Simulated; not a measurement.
# HC2: one candidate of a structure search, part 3 of 4

The task: take a trial cell of HC2 to zero force and stress.

DFT PBE+D3(BJ), scalar-relativistic, plane waves, PAW. Earlier steps stand in the parts before.

### Step 5. Another rough relaxation

The end of the coarse run is made exact in the group found at a tolerance of 0.06 Å and reduced to its primitive cell, now 3 atoms.

input.yaml

```yaml
crystal:
  lattice:
    - [-1.191726323, 1.191726323, 2.8958536922]
    - [1.191726323, -1.191726323, 2.8958536922]
    - [1.191726323, 1.191726323, -2.8958536922]
  atoms:
    - { symbol: H, position: [0.0, 0.0, 0.0] }
    - { symbol: C, position: [0.7703290261, 0.7703290261, 0.0] }
    - { symbol: C, position: [0.2296709739, 0.2296709739, 0.0] }
basis:
  ecutwfc: 420
kpoints:
  mp_grid: { grid: [10, 10, 10] }
hamiltonian:
  xc: pbe
  dispersion: d3bj
scf:
  occupations: { method: gaussian, width: 0.1 }
  lower_state_search: "off"
output:
  forces: true
  stress: true
  eigenvalues: true
relax:
  adjacent_minimum: "off"
  f_tol: 0.04
  max_steps: 70
  cell: { stress_tol: 0.4 }
```

The run is started by

```
$ dft run input.yaml --threads 1 --pin off --max-ram 2560MiB --backend cpu --events-out ev --progress --plain --runs-dir out
```

Standard output:

```text
Warning: RAYON_NUM_THREADS=1 ignored (pool sized by the plan → 1); use --threads N
Engine: dft, x86_64-unknown-linux-gnu
Pseudopotentials: kind: paw
Pseudopotential: H, paw, valence charge 1, recommended cutoff 420 eV (normal), H.paw
Pseudopotential: C, paw, valence charge 4, recommended cutoff 420 eV (normal), C.paw
Functional definition: PBE
  parameter kappa = 0.804
  parameter beta = 0.06672455060314922
  exchange = pbe_x(kappa = kappa, mu = beta*pi^2/3)
  correlation = pbe_c(beta = beta)
Crystal: 3 atoms, lattice volume = 16.451 Å³
Basis set: ecut = 420 eV, 309 PW (Γ), exchange–correlation on 48×48×48 points (8 copies of the dense FFT grid, shifted against one another)
Bands: 9, of which v1, the nominal top of the filled ones, is band 5 counted from 1 (4 counted from 0)
Symmetry: 16 space group operations
Space group: I4/mmm (ITA 139), of the structure as read, at distance tolerance 2.5e-5 Å
k-points: 102 of 1000
Non-local potential: H, projectors of the file, l = 0: 2, l = 1: 1
Non-local potential: C, projectors of the file, l = 0: 2, l = 1: 2, l = 2: 1
PAW form: soft (Blöchl's): semilocal exchange-correlation on the pseudo side does not see the compensation charge
PAW one-centre angular grid: H, 110 points (default); XC on 64 Gauss nodes
PAW one-centre angular grid: C, 110 points (default); XC on 64 Gauss nodes
Initial density: superposition of atomic densities (neutral atoms: chi_scale 0, normalization atom), corrected by the library's trained network
Initial wavefunctions: pseudopotential atomic-orbital guess
Functional: x = pbe(κ = 0.804, μ = 0.2195149727645171), c = pbe(β = 0.06672455060314922)
SCF iter   1: F=—  HF=-512.985167 eV  |F-HF|=—  |Δ(HF+E_count)|=         —  Δρ=7.14e-3  dr2=6.23e-3  ethr=1.77e-3  ⟨swp⟩=4.8  Hψ=5383  notcnv=0
preconditioner: auto → none  [metal: Δε(μ)=0.027 eV  Ē_g=16.241 eV  σ=0.100 eV  W_gap=0.15  n_scr=2 (ndim 8)  ℏωp=27.5 eV  f_vac=0.000  D(μ)=1.11/eV (n_scr^D=10)  sad-step TF]
SCF iter   2: F=—  HF=-512.985086 eV  |F-HF|=—  |Δ(HF+E_count)|=   8.10e-5  Δρ=3.99e-3  dr2=2.32e-3  ethr=6.92e-5  ⟨swp⟩=1.0  Hψ=1734  notcnv=0
SCF iter   3: F=—  HF=-512.985130 eV  |F-HF|=—  |Δ(HF+E_count)|=   4.45e-5  Δρ=5.20e-4  dr2=3.29e-5  ethr=2.58e-5  ⟨swp⟩=2.5  Hψ=1357  notcnv=0
SCF iter   4: F=—  HF=-512.985139 eV  |F-HF|=—  |Δ(HF+E_count)|=   8.75e-6  Δρ=1.48e-4  dr2=2.33e-6  ethr=3.65e-7  ⟨swp⟩=2.6  Hψ=1356  notcnv=0
iter 5 did not close the SCF: its close was put off for the readings that it lacked (scf_convergence_deferred on its scf_iter line)
SCF iter   5: F=-512.985139 eV  HF=-512.985139 eV  |F-HF|=4.12e-8  |Δ(HF+E_count)|=   4.80e-7  Δρ=2.46e-5  dr2=7.80e-8  ethr=2.59e-8  ⟨swp⟩=2.0  Hψ=1211  notcnv=0
SCF iter   6: F=-512.985139 eV  HF=-512.985139 eV  |F-HF|=3.65e-10  |Δ(HF+E_count)|=   2.33e-8  Δρ=3.09e-6  dr2=2.01e-9  ethr=8.67e-10  ⟨swp⟩=3.6  Hψ=3755  notcnv=0
SCF 1 converged in 6 iterations: F = -512.985139 eV  dr2 = 2.01e-9
relax step   1: F+E_penalty+E_count = -512.98513865 eV  Δ(F+E_penalty+E_count) = +0.000e0 eV  max|allowed force component| = 4.408e-1 eV/Å  Δτ_max = 0.0000 Å  P = -2.014 GPa  Ω = 16.451 Å³  (6 SCF iters, dr2 threshold 1.00e-7 eV, accepted)
Crystal: 3 atoms, lattice volume = 16.567 Å³
Initial density: handed on by an earlier stage of this run
Initial wavefunctions: those handed on with the density
iter 1 solved again at ethr=1.77e-5 eV; its pass at ethr=3.10e-3 eV (dr2=1.59e-3 eV) is discarded
SCF iter   1: F=—  HF=-513.020258 eV  |F-HF|=—  |Δ(HF+E_count)|=         —  Δρ=3.89e-3  dr2=1.53e-3  ethr=1.77e-5  ⟨swp⟩=1.5  Hψ=6878  notcnv=0
preconditioner: auto → none  [metal: Δε(μ)=0.133 eV  Ē_g=16.236 eV  σ=0.100 eV  W_gap=0.49  n_scr=2 (ndim 8)  ℏωp=27.4 eV  f_vac=0.000  D(μ)=0.48/eV (n_scr^D=2)]
SCF iter   2: F=—  HF=-513.019880 eV  |F-HF|=—  |Δ(HF+E_count)|=   3.78e-4  Δρ=1.31e-3  dr2=1.07e-4  ethr=1.70e-5  ⟨swp⟩=1.8  Hψ=1154  notcnv=0
SCF iter   3: F=—  HF=-513.019903 eV  |F-HF|=—  |Δ(HF+E_count)|=   2.36e-5  Δρ=3.27e-4  dr2=4.05e-6  ethr=1.19e-6  ⟨swp⟩=2.0  Hψ=1243  notcnv=0
iter 4 did not close the SCF: its close was put off for the readings that it lacked (scf_convergence_deferred on its scf_iter line)
SCF iter   4: F=-513.019909 eV  HF=-513.019909 eV  |F-HF|=6.12e-10  |Δ(HF+E_count)|=   5.90e-6  Δρ=1.06e-5  dr2=1.13e-8  ethr=4.50e-8  ⟨swp⟩=2.7  Hψ=1363  notcnv=0
iter 5 did not close the SCF: its close was put off for the readings that it lacked (scf_convergence_deferred on its scf_iter line)
SCF iter   5: F=-513.019909 eV  HF=-513.019909 eV  |F-HF|=3.27e-10  |Δ(HF+E_count)|=   2.54e-9  Δρ=2.30e-6  dr2=3.30e-10  ethr=1.25e-10  ⟨swp⟩=2.5  Hψ=1351  notcnv=0
SCF iter   6: F=-513.019909 eV  HF=-513.019909 eV  |F-HF|=5.68e-13  |Δ(HF+E_count)|=  4.01e-10  Δρ=1.09e-7  dr2=1.54e-12  ethr=3.66e-12  ⟨swp⟩=1.0  Hψ=2685  notcnv=0
SCF 2 converged in 6 iterations: F = -513.019909 eV  dr2 = 1.54e-12
relax step   2: F+E_penalty+E_count = -513.01990913 eV  Δ(F+E_penalty+E_count) = -3.477e-2 eV  max|allowed force component| = 7.049e-2 eV/Å  Δτ_max = 0.0204 Å  P = -1.102 GPa  Ω = 16.567 Å³  energy of the carried Pulay correction = -5.628e-4 eV  (6 SCF iters, dr2 threshold 3.00e-7 eV, accepted)
Crystal: 3 atoms, lattice volume = 16.605 Å³
Basis set: ecut = 420 eV, 311 PW (Γ), exchange–correlation on 48×48×48 points (8 copies of the dense FFT grid, shifted against one another)
iter 1 solved again at ethr=2.87e-6 eV; its pass at ethr=3.10e-3 eV (dr2=2.59e-4 eV) is discarded
SCF iter   1: F=—  HF=-513.023798 eV  |F-HF|=—  |Δ(HF+E_count)|=         —  Δρ=2.09e-3  dr2=2.62e-4  ethr=2.87e-6  ⟨swp⟩=1.8  Hψ=6838  notcnv=0
preconditioner: auto → none  [insulator: Δε(μ)=0.150 eV  Ē_g=16.259 eV  σ=0.100 eV  W_gap=0.66  n_scr=2 (ndim 8)  ℏωp=27.3 eV  f_vac=0.000  D(μ)=0.34/eV (n_scr^D=0)  ε∞_Penn≈3.8]
SCF iter   2: F=—  HF=-513.023797 eV  |F-HF|=—  |Δ(HF+E_count)|=   9.42e-7  Δρ=9.25e-4  dr2=4.29e-5  ethr=2.87e-6  ⟨swp⟩=1.0  Hψ=920  notcnv=0
SCF iter   3: F=—  HF=-513.023812 eV  |F-HF|=—  |Δ(HF+E_count)|=   1.50e-5  Δρ=1.25e-4  dr2=7.11e-7  ethr=4.77e-7  ⟨swp⟩=1.1  Hψ=929  notcnv=0
iter 4 did not close the SCF: its close was put off for the readings that it lacked (scf_convergence_deferred on its scf_iter line)
SCF iter   4: F=-513.023813 eV  HF=-513.023813 eV  |F-HF|=1.11e-9  |Δ(HF+E_count)|=   5.57e-7  Δρ=7.44e-6  dr2=3.50e-9  ethr=7.90e-9  ⟨swp⟩=1.4  Hψ=1017  notcnv=0
iter 5 did not close the SCF: its close was put off for the readings that it lacked (scf_convergence_deferred on its scf_iter line)
SCF iter   5: F=-513.023813 eV  HF=-513.023813 eV  |F-HF|=3.09e-11  |Δ(HF+E_count)|=  2.09e-10  Δρ=7.89e-7  dr2=7.34e-11  ethr=3.89e-11  ⟨swp⟩=2.2  Hψ=1260  notcnv=0
SCF iter   6: F=-513.023813 eV  HF=-513.023813 eV  |F-HF|=1.82e-12  |Δ(HF+E_count)|=  8.41e-12  Δρ=1.69e-7  dr2=1.45e-12  ethr=1.00e-12  ⟨swp⟩=1.0  Hψ=2694  notcnv=0
SCF 3 converged in 6 iterations: F = -513.023813 eV  dr2 = 1.45e-12
relax step   3: F+E_penalty+E_count = -513.02381268 eV  Δ(F+E_penalty+E_count) = -3.904e-3 eV  max|allowed force component| = 8.956e-2 eV/Å  Δτ_max = 0.0088 Å  P = +0.065 GPa  Ω = 16.605 Å³  energy of the carried Pulay correction = -7.450e-4 eV  (6 SCF iters, dr2 threshold 3.00e-7 eV, accepted)
Crystal: 3 atoms, lattice volume = 16.587 Å³
iter 1 solved again at ethr=3.10e-7 eV; its pass at ethr=3.10e-3 eV (dr2=2.79e-5 eV) is discarded
SCF iter   1: F=—  HF=-513.024400 eV  |F-HF|=—  |Δ(HF+E_count)|=         —  Δρ=6.01e-4  dr2=2.61e-5  ethr=3.10e-7  ⟨swp⟩=2.1  Hψ=6621  notcnv=0
preconditioner: auto → none  [insulator: Δε(μ)=0.151 eV  Ē_g=16.263 eV  σ=0.100 eV  W_gap=0.70  n_scr=2 (ndim 8)  ℏωp=27.4 eV  f_vac=0.000  D(μ)=0.32/eV (n_scr^D=0)  ε∞_Penn≈3.8]
SCF iter   2: F=—  HF=-513.024392 eV  |F-HF|=—  |Δ(HF+E_count)|=   8.03e-6  Δρ=2.28e-4  dr2=2.45e-6  ethr=2.90e-7  ⟨swp⟩=1.1  Hψ=940  notcnv=0
iter 3 did not close the SCF: its close was put off for the readings that it lacked (scf_convergence_deferred on its scf_iter line)
SCF iter   3: F=-513.024392 eV  HF=-513.024392 eV  |F-HF|=7.63e-8  |Δ(HF+E_count)|=   3.34e-7  Δρ=4.78e-5  dr2=8.12e-8  ethr=2.73e-8  ⟨swp⟩=1.0  Hψ=936  notcnv=0
iter 4 did not close the SCF: its close was put off for the readings that it lacked (scf_convergence_deferred on its scf_iter line)
SCF iter   4: F=-513.024392 eV  HF=-513.024392 eV  |F-HF|=8.38e-10  |Δ(HF+E_count)|=   7.29e-8  Δρ=4.94e-6  dr2=2.39e-9  ethr=9.02e-10  ⟨swp⟩=2.3  Hψ=1202  notcnv=0
iter 5 did not close the SCF: its close was put off for the readings that it lacked (scf_convergence_deferred on its scf_iter line)
SCF iter   5: F=-513.024392 eV  HF=-513.024392 eV  |F-HF|=3.83e-11  |Δ(HF+E_count)|=  1.73e-10  Δρ=8.89e-7  dr2=8.28e-11  ethr=2.66e-11  ⟨swp⟩=2.3  Hψ=1305  notcnv=0
SCF iter   6: F=-513.024392 eV  HF=-513.024392 eV  |F-HF|=5.68e-13  |Δ(HF+E_count)|=  1.23e-11  Δρ=8.53e-8  dr2=1.01e-12  ethr=1.00e-12  ⟨swp⟩=1.0  Hψ=2599  notcnv=0
SCF 4 converged in 6 iterations: F = -513.024392 eV  dr2 = 1.01e-12
relax step   4: F+E_penalty+E_count = -513.02439213 eV  Δ(F+E_penalty+E_count) = -5.795e-4 eV  max|allowed force component| = 1.321e-3 eV/Å  Δτ_max = 0.0033 Å  P = -0.118 GPa  Ω = 16.587 Å³  energy of the carried Pulay correction = -6.569e-4 eV  (6 SCF iters, dr2 threshold 3.00e-7 eV, accepted)
Initial wavefunctions: pseudopotential atomic-orbital guess (no wavefunctions were taken with the density)
iter 1 solved again at ethr=8.25e-8 eV; its pass at ethr=3.10e-3 eV (dr2=7.42e-6 eV) is discarded
SCF iter   1: F=—  HF=-513.025105 eV  |F-HF|=—  |Δ(HF+E_count)|=         —  Δρ=2.45e-4  dr2=7.78e-7  ethr=8.25e-8  ⟨swp⟩=3.3  Hψ=8096  notcnv=0
SCF iter   2: F=—  HF=-513.025119 eV  |F-HF|=—  |Δ(HF+E_count)|=   1.40e-5  Δρ=1.24e-4  dr2=1.95e-7  ethr=8.65e-9  ⟨swp⟩=2.1  Hψ=1347  notcnv=0
iter 3 did not close the SCF: its close was put off for the readings that it lacked (scf_convergence_deferred on its scf_iter line)
SCF iter   3: F=-513.025125 eV  HF=-513.025125 eV  |F-HF|=1.01e-9  |Δ(HF+E_count)|=   5.65e-6  Δρ=2.58e-6  dr2=1.85e-10  ethr=2.16e-9  ⟨swp⟩=2.0  Hψ=1360  notcnv=0
iter 4 did not close the SCF: its close was put off for the readings that it lacked (scf_convergence_deferred on its scf_iter line)
SCF iter   4: F=-513.025125 eV  HF=-513.025125 eV  |F-HF|=4.46e-11  |Δ(HF+E_count)|=   1.01e-9  Δρ=4.25e-7  dr2=5.64e-12  ethr=2.06e-12  ⟨swp⟩=2.0  Hψ=1377  notcnv=0
iter 5 did not close the SCF: its close was put off for the readings that it lacked (scf_convergence_deferred on its scf_iter line)
SCF iter   5: F=-513.025125 eV  HF=-513.025125 eV  |F-HF|=2.05e-12  |Δ(HF+E_count)|=  4.42e-11  Δρ=7.90e-8  dr2=1.33e-13  ethr=1.00e-12  ⟨swp⟩=1.0  Hψ=918  notcnv=0
iter 6 did not close the SCF: its close was put off for the readings that it lacked (scf_convergence_deferred on its scf_iter line)
SCF iter   6: F=-513.025125 eV  HF=-513.025125 eV  |F-HF|=3.41e-13  |Δ(HF+E_count)|=  2.27e-12  Δρ=4.32e-9  dr2=1.74e-15  ethr=1.00e-12  ⟨swp⟩=1.0  Hψ=918  notcnv=0
SCF iter   7: F=-513.025125 eV  HF=-513.025125 eV  |F-HF|=2.27e-13  |Δ(HF+E_count)|=  2.27e-13  Δρ=1.40e-9  dr2=2.70e-16  ethr=1.00e-12  ⟨swp⟩=1.0  Hψ=2244  notcnv=0
SCF 5 converged in 7 iterations: F = -513.025125 eV  dr2 = 2.70e-16
relax step   5: F+E_penalty+E_count = -513.02512458 eV  Δ(F+E_penalty+E_count) = -7.324e-4 eV  max|allowed force component| = 3.184e-3 eV/Å  Δτ_max = 0.0000 Å  P = -0.100 GPa  Ω = 16.587 Å³  stress off target by 2.58e-1 GPa  SCF on the basis re-selected at this cell (its energy is not comparable with the rows above)  (7 SCF iters)
basis re-selected at this cell: Δ(F+E_penalty+E_count) = -7.324e-4 eV, ΔP = +0.018 GPa vs the last step (what re-selecting the basis moved, of the pressure what is left beyond the Pulay correction that the steps carried, after the strain that the cell walked since its last selection, with what the two solves' SCF thresholds leave and, on support functions, any second-order correction that the steps lacked; it is no measure of the basis error at this ecutwfc). This SCF's stress stands 2.58e-1 GPa from its target on what of the cell is left free (relax.cell.stress_tol is 4.00e-1 GPa) and its largest allowed force component is 3.18e-3 eV/Å (relax.f_tol is 4.00e-2 eV/Å): within both
SCF converged after 7 iterations
Free energy (F): -513.025125 eV
Harris-Foulkes:  -513.025125 eV  (|F-HF|=2.27e-13)
Internal energy: -513.023506 eV  (E = F + TS)
E sigma→0 (E₀):  -513.024315 eV
Entropy (-TS):   -0.001619 eV (-0.540 meV/atom)
Fermi energy:    9.028230 eV
--- Per-component energies (eV) ---
  E_band       = 10.982379
  E_kinetic    = 187.776869
  E_local      = -179.525463  (includes V_loc(G=0)·N_el)
  E_nonlocal   = 55.896584
  E_hartree    = 44.381847
  E_xc         = -104.505646
  E_vxc        = -130.073792  (∫ρ·V_xc dr)
  E_paw        = -197.304609  (= ΣΔE_a)
  E_vpaw       = -11.854397  (= ΣTr[D̂ρ^β])
  E_aug_tail   = -0.001116  (compensation charges beyond the density's cutoff)
  E_ewald      = -319.346570
  E_disp       = -0.395402  (pairwise vdW)
  E_smearing   = -0.001619  (= −TS)
  E_closure    = 0.000000  (closes the sum)
  Σ components = -513.025125   (vs F -513.025125, Δ=0.00e0)
--- Forces (eV/Å), atoms counted from 1 ---
  atom   1  H     -0.00000000     0.00000000     0.00000000
  atom   2  C      0.00000000    -0.00000000    -0.00318419
  atom   3  C      0.00000000     0.00000000     0.00318419
  max |Σ_I F_I| component: 3.36e-18 eV/Å
--- Stress (GPa, compression-positive) ---
       -0.257627       0.000000       0.000000
        0.000000      -0.257627       0.000000
        0.000000       0.000000       0.216302
  P = ⅓ Tr σ = -0.0997 GPa (-0.997 kbar)
--- Band table (eV; the first three rows and the last of 102) ---
  k-point 0: bands = ["-10.5766", "3.8053", "5.4965", "6.7510", "6.7510", "15.3952", "18.7852", "21.6224", "21.6224"]
  k-point 1: bands = ["-10.1465", "4.2298", "5.5040", "5.6963", "6.0656", "16.6025", "17.7114", "20.3069", "21.1540"]
  k-point 2: bands = ["-8.8628", "3.5835", "4.6364", "5.3447", "5.5917", "15.9155", "16.7388", "19.3422", "19.5526"]
  k-point 101: bands = ["-9.1640", "-3.1330", "6.4630", "6.4630", "13.4282", "15.5264", "21.5138", "21.9750", "22.4349"]
--- Relaxed structure (4 steps of the walk, 4 accepted, 1 SCFs on fresh bases) ---
  F+E_penalty+E_count = -513.02512458 eV   max|allowed force component| = 3.184e-3 eV/Å   (the final SCF, on the basis selected at the relaxed cell)
  cell:  # Å, volume = 16.5868 Å³
    - [-1.1771009364037643, 1.1771009364037643, 2.9927847688237743]
    - [1.1771009364037643, -1.1771009364037643, 2.9927847688237743]
    - [1.1771009364037643, 1.1771009364037643, -2.9927847688237743]
  atoms:
    - { symbol: H, position: [-3.494382435061396e-19, -3.4943824350613964e-19, 1.5787331833871883e-34] }
    - { symbol: C, position: [0.7748009473559648, 0.7748009473559648, 5.1376715913621515e-36] }
    - { symbol: C, position: [0.22519905264403528, 0.22519905264403528, -7.568407454312045e-35] }
```

Wall time 14 s (1 thread of Intel Xeon at 2.50GHz (Skylake/Cascade Lake), shared host); peak memory 0.32 GiB.

The steps of the relaxation:

| step | E - E(step 1) (eV/cell) | largest force component (eV/Å) | pressure (GPa) | volume (Å³) |
| --- | --- | --- | --- | --- |
| 1 | 0.0000 | 0.4408 | -2.01 | 16.45 |
| 2 | -0.0348 | 0.0705 | -1.10 | 16.57 |
| 3 | -0.0387 | 0.0896 | 0.07 | 16.61 |
| 4 | -0.0393 | 0.0013 | -0.12 | 16.59 |
| 5 | -0.0400 | 0.0032 | -0.10 | 16.59 |

Step 1 is the start. Step 5 repeats the geometry before it on a plane-wave basis chosen anew for that cell, so its energy need not be comparable with the rows above.

Lengths and angles in the start's conventional setting:

|  | before | after | change |
| --- | --- | --- | --- |
| a (Å) | 2.383 | 2.354 | -1.2 % |
| b (Å) | 2.383 | 2.354 | -1.2 % |
| c (Å) | 5.792 | 5.986 | +3.3 % |
| volume (Å³/atom) | 5.48 | 5.53 | +0.8 % |
| shortest distance (Å) | 1.330 | 1.348 | +1.3 % |
| space group (0.01 Å) | I4/mmm | I4/mmm | same |

The run keeps the 16 symmetry operations of the start, so it could not have lowered the symmetry.

### Step 6. Spin check on a coarse mesh

input.yaml

```yaml
crystal:
  lattice:
    - [-1.1771009364, 1.1771009364, 2.9927847688]
    - [1.1771009364, -1.1771009364, 2.9927847688]
    - [1.1771009364, 1.1771009364, -2.9927847688]
  atoms:
    - { symbol: H, position: [0.0, 0.0, 0.0] }
    - { symbol: C, position: [0.7748009474, 0.7748009474, 0.0], spin: 1.0 }
    - { symbol: C, position: [0.2251990526, 0.2251990526, 0.0], spin: 1.0 }
basis:
  ecutwfc: 420
kpoints:
  mp_grid: { grid: [10, 10, 10] }
hamiltonian:
  xc: pbe
  dispersion: d3bj
scf:
  occupations: { method: gaussian, width: 0.1 }
  lower_state_search: "off"
output:
  forces: true
  stress: true
  eigenvalues: true
  populations: true
magnetization:
  spin_polarized: true
```

The run is started by

```
$ dft run input.yaml --threads 1 --pin off --max-ram 2560MiB --backend cpu --events-out ev --progress --plain --runs-dir out
```

Standard output (excerpt; [...] marks lines left out):

```text
[...]
SCF converged after 16 iterations
Magnetization: -0.0000 μB (4.5000 up, 4.5000 down)
Absolute magnetization: 0.0000 μB (∫|ρ↑−ρ↓|, with the PAW one-centre terms)
Spin contamination: 0.0000 ħ² per cell (⟨S²⟩ above its minimum at these occupations)
[...]
       -0.000000      -0.000000       0.216303
  P = ⅓ Tr σ = -0.0997 GPa (-0.997 kbar)
--- Band table (eV; the first three rows and the last of 204) ---
  k-point 0 ↑: bands = ["-10.5766", "3.8053", "5.4965", "6.7510", "6.7510", "15.3952", "18.7852", "21.6224", "21.6224", "23.2658"]
[...]
--- Löwdin populations: 3 sites ---
  site symbol       q [e]    m [muB]
     0      H      0.8199     0.0000
     1      C      4.0652    -0.0000
     2      C      4.0652    -0.0000
  spilling = 0.005519 (of n_electrons = 9.000000)
```

It took 11 s on 1 thread of Intel Xeon at 2.50GHz (Skylake/Cascade Lake), shared host; peak memory 0.3 GiB.

By site:

```
atom  Löwdin electrons
  H1              0.82
  C2              4.07
  C3              4.07
```

The same cell is solved with trial moments on C. The largest site moment that stays is 0.00 μB and the cell's total 0.00 μB. The workflow keeps spin only above 0.25 μB on a site, so the next run goes without spin.

[end of part 3 of 4]
